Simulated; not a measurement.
# SnF4: a sublattice displacement scan

This session takes SnF4 and sets out to measure how stiffly every Sn atom is held.

Method: DFT PBE+D3(BJ), scalar-relativistic, plane waves, PAW.

**1. The structure to begin with**

The structure is tetragonal, space group I4/mmm (No. 139). The conventional cell has a = 4.050 Å, b = 4.050 Å, c = 7.930 Å, α = 90.00°, β = 90.00°, γ = 90.00°. Around Sn (site symmetry 4/mmm) lie 6 F at 1.88 to 2.02 Å. Around F (site symmetry 4mm) lie 1 Sn at 1.88 Å. Around F (site symmetry mmm) lie 2 Sn at 2.02 Å.

Structure file:

```xyz
5
Lattice="-2.0250 2.0250 3.9650 2.0250 -2.0250 3.9650 2.0250 2.0250 -3.9650" Properties=species:S:1:pos:R:3 pbc="T T T"
Sn    0.0000    0.0000    0.0000
F     0.0000    0.0000    1.8794
F     0.0000    0.0000    6.0506
F     0.0000    2.0250    0.0000
F     2.0250    0.0000    0.0000
```

The cell is taken as given, not relaxed at this level.

**2. The reference cell**

Reference values: F = -9258.7583 eV; pressure 6.99 GPa; largest force 0.655 eV/Å; gap on the mesh 3.56 eV. It was computed beforehand with the settings of the runs below.

**3. Next: a sublattice displacement scan**

Every Sn atom is moved by x along the Cartesian unit vector (1.000, 0.000, 0.000); the cell and all other atoms stay fixed. Forces below are components along that vector, summed over the moved atoms.

**4. Point x = -0.100 Å**

Contents of input.yaml:

```yaml
crystal:
  lattice:
    - [-2.025, 2.025, 3.965]
    - [2.025, -2.025, 3.965]
    - [2.025, 2.025, -3.965]
  atoms:
    - { symbol: Sn, position: [0.0, -0.024691358, -0.024691358] }
    - { symbol: F, position: [0.237, 0.237, 0.0] }
    - { symbol: F, position: [0.763, 0.763, 0.0] }
    - { symbol: F, position: [0.5, 0.0, 0.5] }
    - { symbol: F, position: [0.0, 0.5, 0.5] }
basis:
  ecutwfc: 420
kpoints:
  mp_grid: { grid: [8, 8, 8] }
hamiltonian:
  xc: pbe
  dispersion: d3bj
scf:
  occupations: { method: gaussian, width: 0.05 }
output:
  forces: true
  stress: true
  eigenvalues: true
```

The log of the run, cut to the lines that bear on the results:

```text
Warning: RAYON_NUM_THREADS=1 ignored (pool sized by the plan → 1); use --threads N
[...]
Pseudopotentials: kind: paw
Pseudopotential: Sn, paw, valence charge 14, recommended cutoff 420 eV (normal), Sn.paw
Pseudopotential: F, paw, valence charge 7, recommended cutoff 420 eV (normal), F.paw
Functional definition: PBE
[...]
Crystal: 5 atoms, lattice volume = 65.036 Å³
Basis set: ecut = 420 eV, 1273 PW (Γ), exchange–correlation on 72×72×72 points (8 copies of the dense FFT grid, shifted against one another)
Bands: 26, of which v1, the nominal top of the filled ones, is band 21 counted from 1 (20 counted from 0)
Symmetry: 4 space group operations
Space group: Imm2 (ITA 44), of the structure as read, at distance tolerance 4.0e-5 Å
k-points: 95 of 512 (time reversal used)
[...]
SCF iter   1: F=—  HF=-9258.684859 eV  |F-HF|=—  |Δ(HF+E_count)|=         —  Δρ=2.17e-3  dr2=2.74e-3  ethr=1.77e-3  ⟨swp⟩=6.1  Hψ=11779  notcnv=0
[...]
SCF iter   7: F=-9258.686655 eV  HF=-9258.686655 eV  |F-HF|=3.01e-9  |Δ(HF+E_count)|=   7.61e-8  Δρ=4.33e-6  dr2=6.50e-9  ethr=2.38e-10  ⟨swp⟩=5.8  Hψ=9306  notcnv=0
[...]
SCF converged after 7 iterations
Free energy (F): -9258.686655 eV
[...]
E sigma→0 (E₀):  -9258.686655 eV
Fermi energy:    4.491121 eV
[...]
--- Forces (eV/Å), atoms counted from 1 ---
  atom   1  Sn     1.50187377     0.00000000     0.00000000
  atom   2  F      0.06720802     0.00000000     0.60387983
  atom   3  F      0.06720802     0.00000000    -0.60387983
  atom   4  F      0.02955872     0.00000000     0.00000000
  atom   5  F     -1.66578022     0.00000000     0.00000000
[...]
--- Stress (GPa, compression-positive) ---
        9.952874       0.000000       0.000000
        0.000000       6.584626       0.000000
        0.000000       0.000000       6.597491
  P = ⅓ Tr σ = 7.7117 GPa (77.117 kbar)
--- Band table (eV; the first three rows and the last of 95) ---
  k-point 0: bands = ["-19.7344", "-19.5295", "-18.8002", "-17.2113", "-16.3889", "-16.2497", "-16.2204", "-15.0199", "-14.4658", "-2.6542", "-2.5884", "-1.1383", "-0.3213", "0.5431", "0.6158", "0.6298", "1.4052", "1.5118", "1.5795", "2.4828", "2.4873", "6.2663", "14.4170", "15.5459", "15.7273"]
[...]
```

It took 13 s on 1 thread of an x86-64 CPU, shared host; peak memory 0.5 GiB.

**5. Point x = 0.075 Å**

input.yaml: that of step 4 with these lines changed.

```diff
@@ -6,3 +6,3 @@
   atoms:
-    - { symbol: Sn, position: [0.0, -0.024691358, -0.024691358] }
+    - { symbol: Sn, position: [0.0, 0.0185185185, 0.0185185185] }
     - { symbol: F, position: [0.237, 0.237, 0.0] }
```

The log of the run, cut to the lines that bear on the results:

```text
Warning: RAYON_NUM_THREADS=1 ignored (pool sized by the plan → 1); use --threads N
[...]
Pseudopotentials: kind: paw
Pseudopotential: Sn, paw, valence charge 14, recommended cutoff 420 eV (normal), Sn.paw
Pseudopotential: F, paw, valence charge 7, recommended cutoff 420 eV (normal), F.paw
Functional definition: PBE
[...]
Crystal: 5 atoms, lattice volume = 65.036 Å³
Basis set: ecut = 420 eV, 1273 PW (Γ), exchange–correlation on 72×72×72 points (8 copies of the dense FFT grid, shifted against one another)
Bands: 26, of which v1, the nominal top of the filled ones, is band 21 counted from 1 (20 counted from 0)
Symmetry: 4 space group operations
Space group: Imm2 (ITA 44), of the structure as read, at distance tolerance 4.0e-5 Å
k-points: 95 of 512 (time reversal used)
[...]
SCF converged after 7 iterations
Free energy (F): -9258.718853 eV
[...]
E sigma→0 (E₀):  -9258.718853 eV
Fermi energy:    4.488912 eV
[...]
--- Forces (eV/Å), atoms counted from 1 ---
  atom   1  Sn    -1.08167967     0.00000000     0.00000000
  atom   2  F     -0.05150723     0.00000000     0.62627182
  atom   3  F     -0.05150723     0.00000000    -0.62627182
  atom   4  F     -0.02346018     0.00000000     0.00000000
  atom   5  F      1.20807930     0.00000000     0.00000000
[...]
--- Stress (GPa, compression-positive) ---
        8.615648       0.000000       0.000000
        0.000000       6.728111       0.000000
        0.000000       0.000000       6.839370
  P = ⅓ Tr σ = 7.3944 GPa (73.944 kbar)
--- Band table (eV; the first three rows and the last of 95) ---
  k-point 0: bands = ["-19.6833", "-19.5354", "-18.8157", "-17.2057", "-16.3911", "-16.2545", "-16.2376", "-15.0289", "-14.4656", "-2.6393", "-2.6020", "-1.1351", "-0.3314", "0.5665", "0.6075", "0.6389", "1.4232", "1.5070", "1.5558", "2.4760", "2.4786", "6.2663", "14.4549", "15.5608", "15.6662"]
[...]
```

Run time: 13 s. Hardware: 1 thread of an x86-64 CPU, shared host; peak memory 0.5 GiB.

**6. x = -0.050 Å**

input.yaml: that of step 5 with these lines changed.

```diff
@@ -6,3 +6,3 @@
   atoms:
-    - { symbol: Sn, position: [0.0, 0.0185185185, 0.0185185185] }
+    - { symbol: Sn, position: [0.0, -0.012345679, -0.012345679] }
     - { symbol: F, position: [0.237, 0.237, 0.0] }
```

The log of the run, cut to the lines that bear on the results:

```text
Warning: RAYON_NUM_THREADS=1 ignored (pool sized by the plan → 1); use --threads N
[...]
Pseudopotentials: kind: paw
Pseudopotential: Sn, paw, valence charge 14, recommended cutoff 420 eV (normal), Sn.paw
Pseudopotential: F, paw, valence charge 7, recommended cutoff 420 eV (normal), F.paw
Functional definition: PBE
[...]
Crystal: 5 atoms, lattice volume = 65.036 Å³
Basis set: ecut = 420 eV, 1273 PW (Γ), exchange–correlation on 72×72×72 points (8 copies of the dense FFT grid, shifted against one another)
Bands: 26, of which v1, the nominal top of the filled ones, is band 21 counted from 1 (20 counted from 0)
Symmetry: 4 space group operations
Space group: Imm2 (ITA 44), of the structure as read, at distance tolerance 4.0e-5 Å
k-points: 95 of 512 (time reversal used)
[...]
SCF converged after 7 iterations
Free energy (F): -9258.741055 eV
[...]
E sigma→0 (E₀):  -9258.741055 eV
Fermi energy:    4.487346 eV
[...]
--- Forces (eV/Å), atoms counted from 1 ---
  atom   1  Sn     0.69994950     0.00000000     0.00000000
  atom   2  F      0.03486823     0.00000000     0.64241069
  atom   3  F      0.03486823     0.00000000    -0.64241069
  atom   4  F      0.01626017     0.00000000     0.00000000
  atom   5  F     -0.78588797     0.00000000     0.00000000
[...]
--- Stress (GPa, compression-positive) ---
        7.668069       0.000000       0.000000
        0.000000       6.831387       0.000000
        0.000000       0.000000       7.013402
  P = ⅓ Tr σ = 7.1710 GPa (71.710 kbar)
--- Band table (eV; the first three rows and the last of 95) ---
  k-point 0: bands = ["-19.6526", "-19.5339", "-18.8268", "-17.2014", "-16.3928", "-16.2581", "-16.2504", "-15.0353", "-14.4654", "-2.6285", "-2.6117", "-1.1329", "-0.3387", "0.5832", "0.6015", "0.6454", "1.4419", "1.5036", "1.5332", "2.4711", "2.4723", "6.2662", "14.4848", "15.5714", "15.6195"]
[...]
```

Run time: 12 s. Hardware: 1 thread of an x86-64 CPU, shared host; peak memory 0.5 GiB.

**7. Results of the scan**

The scan, with free energies counted from the undisturbed cell:

| x (Å) | ΔE (meV/cell) | force on the moved atoms (eV/Å) | pressure (GPa) | gap on the mesh (eV) |
| --- | --- | --- | --- | --- |
| -0.100 | 71.7 | 1.502 | 7.7 | 3.55 |
| -0.050 | 17.3 | 0.700 | 7.2 | 3.56 |
| 0.000 | 0.0 | 0.000 | 7.0 | 3.56 |
| 0.075 | 39.5 | -1.082 | 7.4 | 3.56 |

**8. Outcome**

| quantity | value |
| --- | --- |
| force constant along x, from the points at -0.050, 0 and 0.075 Å | 14.17 eV/Å² |

**Reading.** Near the site the force constant is 14.17 eV/Å²; for the mass of Sn against a rigid frame that is a vibration of about 180 cm⁻¹. No sampled point lies below the undisturbed cell. The gap on the mesh stays between 3.55 and 3.56 eV.
